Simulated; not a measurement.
# TiCo2: a trial structure relaxed, part 3 of 3

Where does TiCo2 go from the start given, structure reported for this formula (Fd-3m, No. 227)?

DFT PBE, scalar-relativistic, plane waves, PAW. The steps go on from the part before.

### Step 4. Changed: occupations.method tetrahedron, scf.algorithm density_mixing, width left out

input.yaml

```yaml
crystal:
  lattice:
    - [0.0, 3.3286747423, 3.3286747423]
    - [3.3286747423, 0.0, 3.3286747423]
    - [3.3286747423, 3.3286747423, 0.0]
  atoms:
    - { symbol: Ti, position: [0.5, 0.5, 0.5], spin: -0.36 }
    - { symbol: Ti, position: [0.75, 0.75, 0.75], spin: -0.36 }
    - { symbol: Co, position: [0.125, 0.125, 0.125], spin: 0.9 }
    - { symbol: Co, position: [0.625, 0.125, 0.125], spin: 0.9 }
    - { symbol: Co, position: [0.125, 0.125, 0.625], spin: 0.9 }
    - { symbol: Co, position: [0.125, 0.625, 0.125], spin: 0.9 }
basis:
  ecutwfc: 420
kpoints:
  mp_grid: { grid: [10, 10, 10] }
hamiltonian:
  xc: pbe
scf:
  occupations: { method: tetrahedron }
  algorithm: density_mixing
output:
  forces: true
  eigenvalues: true
  stress: true
magnetization:
  spin_polarized: true
```

Launch:

```sh
$ dft run input.yaml --threads 1 --pin off --max-ram 2560MiB --backend cpu --events-out ev --progress --plain --runs-dir out
```

Log:

```text
Warning: output.forces, output.stress, relax.cell or npt_langevin: where a Kohn–Sham band that disperses or a degenerate level is filled in part under the method tetrahedron, the forces or the stress that this run publishes need not agree with its energy (scf.occupations.method in the input reference, under Limitations); prefer a smearing scheme for the forces or the stress
Warning: RAYON_NUM_THREADS=1 ignored (pool sized by the plan → 1); use --threads N
Engine: dft, aarch64-unknown-linux-gnu
Pseudopotentials: kind: paw
Pseudopotential: Ti, paw, valence charge 12, recommended cutoff 420 eV (normal), Ti.paw
Pseudopotential: Co, paw, valence charge 17, recommended cutoff 420 eV (normal), Co.paw
Functional definition: PBE
  parameter kappa = 0.804
  parameter beta = 0.06672455060314922
  exchange = pbe_x(kappa = kappa, mu = beta*pi^2/3)
  correlation = pbe_c(beta = beta)
Crystal: 6 atoms, lattice volume = 73.764 Å³
Basis set: ecut = 420 eV, 1459 PW (Γ), exchange–correlation on 64×64×64 points (8 copies of the dense FFT grid, shifted against one another)
Bands: 58, of which v1, the nominal top of the filled ones, is band 46 counted from 1 (45 counted from 0)
Symmetry: 48 space group operations
Space group: Fd-3m (ITA 227), of the structure as read, at distance tolerance 4.2e-5 Å
Magnetic group: BNS 227.128 (UNI 1630), of the structure as read, at distance tolerance 4.2e-5 Å
k-points: 47 of 1000
Non-local potential: Ti, projectors of the file, l = 0: 3, l = 1: 2, l = 2: 3, l = 3: 1
Non-local potential: Co, projectors of the file, l = 0: 3, l = 1: 2, l = 2: 3, l = 3: 1
PAW form: soft (Blöchl's): semilocal exchange-correlation on the pseudo side does not see the compensation charge
PAW one-centre angular grid: Ti, 590 points (default); XC on 64 Gauss nodes
PAW one-centre angular grid: Co, 590 points (default); XC on 64 Gauss nodes
Initial density: superposition of atomic densities (chi_scale 0.1, normalization cell)
Starting moments: Σ|m| = 4.32 μB on 6 of 6 sites
Initial wavefunctions: pseudopotential atomic-orbital guess
Functional: x = pbe(κ = 0.804, μ = 0.2195149727645171), c = pbe(β = 0.06672455060314922)
SCF iter   1: F=—  HF=-25509.800097 eV  |F-HF|=—  |Δ(HF+E_count)|=         —  Δρ=1.17e-1 (↑5.91e-2 ↓1.17e-1)  dr2=3.90e1  dr2_m=7.37e-1  M=1.663 μB ∫|m|=2.388 μB  β_m=0.30  ethr=3.10e-3  ⟨swp⟩=3.6  Hψ=15202  notcnv=0  defer=1
preconditioner: auto → Kerker (q_TF=auto, 2.831 Å⁻¹)  [metal: no gap  n_scr=26 (ndim 8)  ℏωp=32.4 eV  f_vac=0.000]
spin=Collinear: Kerker preconditioning applied to the charge; magnetization (m = ρ↑ − ρ↓) channel mixes plain (no charge-response kernel on spin).
SCF iter   2: F=—  HF=-25507.453695 eV  |F-HF|=—  |Δ(HF+E_count)|=    2.35e0  Δρ=9.92e-2 (↑8.05e-2 ↓9.92e-2)  dr2=1.33e1  dr2_m=1.14e-1  M=2.632 μB ∫|m|=3.687 μB  β_m=0.30  ethr=3.10e-3  ⟨swp⟩=3.0  Hψ=10152  notcnv=0  defer=461
SCF iter   3: F=—  HF=-25506.460785 eV  |F-HF|=—  |Δ(HF+E_count)|=   9.93e-1  Δρ=4.52e-2 (↑2.32e-2 ↓4.52e-2)  dr2=6.86e0  dr2_m=2.09e-1  M=1.745 μB ∫|m|=2.807 μB  β_m=0.30  ethr=3.10e-3  ⟨swp⟩=2.7  Hψ=8380  notcnv=0  defer=460
SCF iter   4: F=—  HF=-25506.384695 eV  |F-HF|=—  |Δ(HF+E_count)|=   7.61e-2  Δρ=7.94e-2 (↑4.97e-2 ↓7.94e-2)  dr2=1.47e1  dr2_m=2.63e-1  M=2.718 μB ∫|m|=3.972 μB  β_m=1.00  ethr=3.10e-3  ⟨swp⟩=2.9  Hψ=9641  notcnv=0  defer=408
SCF iter   5: F=—  HF=-25506.175355 eV  |F-HF|=—  |Δ(HF+E_count)|=   2.09e-1  Δρ=6.33e-2 (↑2.24e-2 ↓6.33e-2)  dr2=7.08e0  dr2_m=5.05e-1  M=1.720 μB ∫|m|=3.011 μB  β_m=0.30  ethr=3.10e-3  ⟨swp⟩=3.3  Hψ=9891  notcnv=0  defer=410
SCF iter   6: F=—  HF=-25505.787922 eV  |F-HF|=—  |Δ(HF+E_count)|=   3.87e-1  Δρ=1.20e-2 (↑1.20e-2 ↓7.20e-3)  dr2=3.43e-1  dr2_m=8.59e-3  M=2.209 μB ∫|m|=3.581 μB  β_m=0.30  ethr=3.10e-3  ⟨swp⟩=2.3  Hψ=7252  notcnv=0  defer=418
SCF iter   7: F=—  HF=-25505.786107 eV  |F-HF|=—  |Δ(HF+E_count)|=   1.81e-3  Δρ=5.85e-3 (↑4.64e-3 ↓5.85e-3)  dr2=1.09e-3  dr2_m=1.80e-2  M=2.097 μB ∫|m|=3.498 μB  β_m=0.30  ethr=3.73e-4  ⟨swp⟩=2.0  Hψ=5864  notcnv=0  defer=421
SCF iter   8: F=—  HF=-25505.793219 eV  |F-HF|=—  |Δ(HF+E_count)|=   7.11e-3  Δρ=4.23e-3 (↑4.23e-3 ↓2.31e-3)  dr2=1.29e-2  dr2_m=5.98e-3  M=2.114 μB ∫|m|=3.529 μB  β_m=0.30  ethr=1.18e-6  ⟨swp⟩=3.0  Hψ=10683  notcnv=0  defer=421
SCF iter   9: F=—  HF=-25505.796152 eV  |F-HF|=—  |Δ(HF+E_count)|=   2.93e-3  Δρ=3.19e-3 (↑2.37e-3 ↓3.19e-3)  dr2=9.93e-4  dr2_m=5.16e-3  M=2.083 μB ∫|m|=3.510 μB  β_m=0.30  ethr=1.18e-6  ⟨swp⟩=2.9  Hψ=9310  notcnv=0  defer=421
SCF iter  10: F=—  HF=-25505.798036 eV  |F-HF|=—  |Δ(HF+E_count)|=   1.88e-3  Δρ=1.77e-3 (↑1.77e-3 ↓1.72e-3)  dr2=9.11e-6  dr2_m=2.05e-3  M=2.084 μB ∫|m|=3.522 μB  β_m=0.30  ethr=1.08e-6  ⟨swp⟩=2.0  Hψ=6033  notcnv=0  defer=421
SCF iter  11: F=—  HF=-25505.799058 eV  |F-HF|=—  |Δ(HF+E_count)|=   1.02e-3  Δρ=1.28e-3 (↑1.28e-3 ↓9.68e-4)  dr2=8.94e-5  dr2_m=8.46e-4  M=2.084 μB ∫|m|=3.531 μB  β_m=0.30  ethr=9.91e-9  ⟨swp⟩=3.0  Hψ=11056  notcnv=0  defer=421
Mixer restart at iter 11: flushing history
spin-set hold released at iteration 11 (site moments contracting): the magnetisation degrees of freedom join the quasi-Newton model from the next iteration; the mixer history was flushed
SCF iter  12: F=—  HF=-25505.799593 eV  |F-HF|=—  |Δ(HF+E_count)|=   5.35e-4  Δρ=8.57e-4 (↑7.43e-4 ↓8.57e-4)  dr2=3.62e-5  dr2_m=4.27e-4  M=2.080 μB ∫|m|=3.535 μB  β_m=0.60  ethr=9.91e-9  ⟨swp⟩=3.0  Hψ=10657  notcnv=0  defer=421
SCF iter  13: F=—  HF=-25505.800435 eV  |F-HF|=—  |Δ(HF+E_count)|=   8.42e-4  Δρ=1.96e-3 (↑8.64e-4 ↓1.96e-3)  dr2=5.88e-3  dr2_m=2.24e-4  M=2.096 μB ∫|m|=3.568 μB  β_m=0.39  ethr=9.91e-9  ⟨swp⟩=3.7  Hψ=12808  notcnv=0  defer=421  recentre
SCF iter  14: F=—  HF=-25505.800224 eV  |F-HF|=—  |Δ(HF+E_count)|=   2.11e-4  Δρ=3.96e-4 (↑2.24e-4 ↓3.96e-4)  dr2=2.46e-5  dr2_m=6.37e-5  M=2.082 μB ∫|m|=3.560 μB  β_m=0.44  ethr=9.91e-9  ⟨swp⟩=3.6  Hψ=12223  notcnv=0  defer=425
SCF iter  15: F=—  HF=-25505.800293 eV  |F-HF|=—  |Δ(HF+E_count)|=   6.89e-5  Δρ=4.85e-4 (↑1.86e-4 ↓4.85e-4)  dr2=6.92e-5  dr2_m=7.55e-5  M=2.092 μB ∫|m|=3.586 μB  β_m=0.14  ethr=9.91e-9  ⟨swp⟩=3.6  Hψ=10429  notcnv=0  defer=423
SCF iter  16: F=—  HF=-25505.800289 eV  |F-HF|=—  |Δ(HF+E_count)|=   3.07e-6  Δρ=1.74e-4 (↑1.48e-4 ↓1.74e-4)  dr2=6.27e-6  dr2_m=1.58e-5  M=2.098 μB ∫|m|=3.606 μB  β_m=0.33  ethr=9.91e-9  ⟨swp⟩=2.8  Hψ=10438  notcnv=0  defer=419
SCF iter  17: F=—  HF=-25505.800327 eV  |F-HF|=—  |Δ(HF+E_count)|=   3.78e-5  Δρ=2.38e-4 (↑4.81e-5 ↓2.38e-4)  dr2=2.74e-5  dr2_m=1.15e-5  M=2.114 μB ∫|m|=3.639 μB  β_m=0.90  ethr=6.82e-9  ⟨swp⟩=3.1  Hψ=11135  notcnv=0  defer=419
SCF iter  18: F=—  HF=-25505.800372 eV  |F-HF|=—  |Δ(HF+E_count)|=   4.43e-5  Δρ=5.42e-4 (↑2.05e-4 ↓5.42e-4)  dr2=4.10e-4  dr2_m=3.44e-5  M=2.150 μB ∫|m|=3.710 μB  β_m=0.75  ethr=6.82e-9  ⟨swp⟩=3.5  Hψ=12643  notcnv=0  defer=419  recentre
SCF iter  19: F=—  HF=-25505.800358 eV  |F-HF|=—  |Δ(HF+E_count)|=   1.32e-5  Δρ=3.84e-4 (↑1.29e-4 ↓3.84e-4)  dr2=1.73e-4  dr2_m=1.33e-5  M=2.149 μB ∫|m|=3.705 μB  β_m=0.78  ethr=6.82e-9  ⟨swp⟩=3.0  Hψ=10547  notcnv=0  defer=419
SCF iter  20: F=—  HF=-25505.800327 eV  |F-HF|=—  |Δ(HF+E_count)|=   3.09e-5  Δρ=7.69e-5 (↑3.71e-5 ↓7.69e-5)  dr2=8.35e-6  dr2_m=3.42e-7  M=2.157 μB ∫|m|=3.724 μB  β_m=0.89  ethr=6.82e-9  ⟨swp⟩=2.7  Hψ=10797  notcnv=0  defer=419
SCF iter  21: F=—  HF=-25505.800329 eV  |F-HF|=—  |Δ(HF+E_count)|=   1.21e-6  Δρ=4.26e-5 (↑2.39e-5 ↓4.26e-5)  dr2=3.06e-6  dr2_m=7.90e-8  M=2.157 μB ∫|m|=3.723 μB  β_m=0.95  ethr=6.82e-9  ⟨swp⟩=2.0  Hψ=5738  notcnv=0  defer=419
iter 22 met the thresholds in force, and the SCF goes on: an eigenvalue changes by 24.51 meV, over its tolerance of 10.00 meV (output.eigenvalues, Limitations)
SCF iter  22: F=-25505.800330 eV  HF=-25505.800330 eV  |F-HF|=4.57e-9  |Δ(HF+E_count)|=   8.09e-7  Δρ=2.82e-6 (↑1.69e-6 ↓2.82e-6)  dr2=4.91e-9  dr2_m=9.16e-10  M=2.157 μB ∫|m|=3.723 μB  β_m=0.85  ethr=1.09e-10  ⟨swp⟩=7.0  Hψ=21906  notcnv=0
iter 23 met the thresholds in force, and the SCF goes on: an eigenvalue changes by 24.51 meV, over its tolerance of 10.00 meV (output.eigenvalues, Limitations)
SCF iter  23: F=-25505.800329 eV  HF=-25505.800330 eV  |F-HF|=1.41e-8  |Δ(HF+E_count)|=   4.58e-9  Δρ=3.20e-6 (↑1.68e-6 ↓3.20e-6)  dr2=1.68e-8  dr2_m=4.81e-10  M=2.157 μB ∫|m|=3.723 μB  β_m=0.85  ethr=5.33e-12  ⟨swp⟩=1.0  Hψ=16005  notcnv=0
SCF iter  24: F=-25505.800330 eV  HF=-25505.800330 eV  |F-HF|=7.64e-11  |Δ(HF+E_count)|=   2.32e-8  Δρ=5.21e-7 (↑2.99e-7 ↓5.21e-7)  dr2=4.11e-11  dr2_m=1.01e-10  M=2.157 μB ∫|m|=3.723 μB  ethr=5.33e-12  ⟨swp⟩=1.0  Hψ=12386  notcnv=0
SCF 1 converged in 24 iterations: F = -25505.800330 eV  dr2 = 4.11e-11
this state was not tested for a lower state beside it, because cold or Methfessel-Paxton smearing, or corrected tetrahedra, fill the levels in a way that the test cannot read (fill_not_monotonic; see scf.lower_state_search)
SCF converged after 24 iterations
an eigenvalue changed by more than its tolerance at an iteration that met the thresholds in force, so the SCF went on 2 times: the last check found none over its tolerance
Magnetization: 2.1567 μB (47.0784 up, 44.9216 down)
Absolute magnetization: 3.7233 μB (∫|ρ↑−ρ↓|, with the PAW one-centre terms)
Spin contamination: 0.2445 ħ² per cell (⟨S²⟩ above its minimum at these occupations)
Per-site moments (μB) at R_I (Å): [(-0.2697717050344396, 1.1384964080883992), (-0.26977170503443926, 1.1384964080883992), (0.7306041408132293, 0.9709129990909443), (0.730604140813229, 0.9709129990909443), (0.7306041408132293, 0.9709129990909443), (0.7306041408132288, 0.9709129990909443)]
Free energy (F): -25505.800330 eV
Harris-Foulkes:  -25505.800330 eV  (|F-HF|=7.64e-11)
Internal energy: -25505.800137 eV  (E = F + TS)
E sigma→0 (E₀):  -25505.800330 eV
Entropy (-TS):   -0.000192 eV (-0.032 meV/atom)
Fermi energy:    17.458275 eV
--- Per-component energies (eV) ---
  E_band       = -1287.225927
  E_kinetic    = 2371.390882
  E_local      = -14226.607760  (includes V_loc(G=0)·N_el)
  E_nonlocal   = 1819.307886
  E_hartree    = 6054.972306
  E_xc         = -836.237623
  E_vxc        = -1071.744154  (∫ρ·V_xc dr)
  E_paw        = -8150.490212  (= ΣΔE_a)
  E_vpaw       = -2289.517990  (= ΣTr[D̂ρ^β])
  E_aug_tail   = 0.000451  (compensation charges beyond the density's cutoff)
  E_ewald      = -12538.136067
  E_smearing   = -0.000192  (= −TS)
  E_closure    = -0.000000  (closes the sum)
  Σ components = -25505.800330   (vs F -25505.800330, Δ=0.00e0)
--- Forces (eV/Å), atoms counted from 1 ---
  atom   1  Ti     0.00000000     0.00000000     0.00000000
  atom   2  Ti    -0.00000000     0.00000000    -0.00000000
  atom   3  Co     0.00000000    -0.00000000    -0.00000000
  atom   4  Co     0.00000000    -0.00000000     0.00000000
  atom   5  Co     0.00000000    -0.00000000     0.00000000
  atom   6  Co     0.00000000    -0.00000000     0.00000000
  max |Σ_I F_I| component: 1.53e-17 eV/Å
--- Stress (GPa, compression-positive) ---
        0.151954      -0.000000       0.000000
       -0.000000       0.151954       0.000000
       -0.000000      -0.000000       0.151954
  P = ⅓ Tr σ = 0.1520 GPa (1.520 kbar)
--- Band table (eV; the first three rows and the last of 94) ---
  k-point 0 ↑: bands = ["-78.0562", "-77.9827", "-77.9827", "-77.9827", "-41.6736", "-41.3936", "-41.3936", "-41.3936", "-41.2934", "-41.2934", "-41.1398", "-41.1398", "-41.1398", "-41.1298", "-41.1298", "-41.1298", "-39.5185", "-39.4292", "-15.8253", "-15.8253", "-15.8253", "-15.6296", "-15.6296", "-15.6296", "9.2588", "12.4324", "13.2371", "13.2371", "13.2371", "14.0350", "14.0350", "14.0350", "14.3415", "14.3415", "16.2329", "16.2329", "16.3017", "16.3017", "16.3017", "16.3831", "16.3831", "16.4267", "16.4267", "16.4267", "16.7923", "16.7923", "16.7923", "17.8474", "17.8474", "17.8474", "18.4001", "18.4001", "18.4001", "18.7207", "20.0744", "20.0744", "23.0923", "23.0923"]
  k-point 1 ↑: bands = ["-78.0548", "-77.9840", "-77.9826", "-77.9826", "-41.6661", "-41.3926", "-41.3903", "-41.3903", "-41.2917", "-41.2917", "-41.1489", "-41.1419", "-41.1419", "-41.1328", "-41.1328", "-41.1298", "-39.5165", "-39.4308", "-15.8274", "-15.8274", "-15.8246", "-15.6309", "-15.6275", "-15.6275", "9.3727", "12.4796", "13.2521", "13.2637", "13.2637", "13.9799", "14.0659", "14.0659", "14.3644", "14.3644", "16.0199", "16.0199", "16.1449", "16.1939", "16.1939", "16.3763", "16.3763", "16.4219", "16.5668", "16.5668", "16.7541", "16.8973", "16.8973", "17.8474", "17.8553", "17.9006", "17.9006", "18.3746", "18.3746", "19.2279", "20.0484", "20.0484", "22.4919", "23.0195"]
  k-point 2 ↑: bands = ["-78.0511", "-77.9878", "-77.9826", "-77.9826", "-41.6454", "-41.3890", "-41.3816", "-41.3816", "-41.2861", "-41.2861", "-41.1747", "-41.1535", "-41.1535", "-41.1357", "-41.1357", "-41.1298", "-39.5110", "-39.4354", "-15.8325", "-15.8325", "-15.8233", "-15.6338", "-15.6222", "-15.6222", "9.7055", "12.5955", "13.2963", "13.3374", "13.3374", "13.8296", "14.1547", "14.1547", "14.4353", "14.4353", "15.7549", "15.7872", "15.7872", "15.8472", "15.8472", "16.3915", "16.3915", "16.4094", "16.4485", "16.6511", "16.6511", "17.1808", "17.1808", "17.3985", "17.8473", "17.9463", "17.9463", "18.3647", "18.3647", "19.8025", "19.9947", "19.9947", "21.4754", "22.7556"]
  k-point 46 ↓: bands = ["-77.1443", "-77.1443", "-77.1068", "-77.1068", "-40.5995", "-40.5995", "-40.4687", "-40.4687", "-40.4102", "-40.4102", "-40.3977", "-40.3977", "-40.3330", "-40.3330", "-40.2993", "-40.2993", "-39.7096", "-39.7096", "-16.1136", "-16.1136", "-15.9727", "-15.9727", "-15.8310", "-15.8310", "12.4807", "12.4807", "13.5111", "13.5111", "14.5520", "14.5520", "14.6828", "14.6828", "14.9528", "14.9528", "15.2807", "15.2807", "15.6719", "15.6719", "15.8593", "15.8593", "16.1793", "16.1793", "16.8081", "16.8081", "17.5847", "17.5847", "17.9263", "17.9263", "18.3383", "18.3383", "18.7377", "18.7377", "19.5456", "19.5456", "19.6255", "19.6255", "19.8180", "19.8180"]
```

Wall time 2.2 min (1 thread of Arm Neoverse N1, shared host); peak memory 0.56 GiB.

```tsv
run	ending	energy change	pressure (GPa)	gap (eV)	abs. moment (μB)	force (eV/Å)	cycles	time
step 3	converged	0	0.0	0.00	3.54	0.00	-	6.4 min
variant	converged	+0.2 meV/atom (σ→0)	0.2	0.00	3.72	0.00	24	2.2 min
```

Changing the smearing and solver moves the energy by +0.2 meV/atom (σ→0 values), and the absolute moment goes from 3.54 to 3.72 μB.

### Step 5. Results

What follows sums up all 3 parts. Changes of volume or cell count from the first structure of part 1.

Formation energies count from the elements, computed with the same settings in runs not shown here.

```
                          quantity                                                                      value
               cell (conventional)  a = 6.657 Å, b = 6.657 Å, c = 6.657 Å, α = 90.00°, β = 90.00°, γ = 90.00°
                       space group                                                            Fd-3m (No. 227)
                            volume                                                              12.29 Å³/atom
                   gap on the mesh                                                               none (metal)
formation energy from the elements                                                             -0.310 eV/atom
                    largest moment                                                                    0.69 μB
```

In words: The space group stayed Fd-3m, and from the first guess the volume went from 12.55 to 12.29 Å³/atom. With -0.31 eV/atom it lies under the elements, which doesn't yet make it stable against other compounds of them.
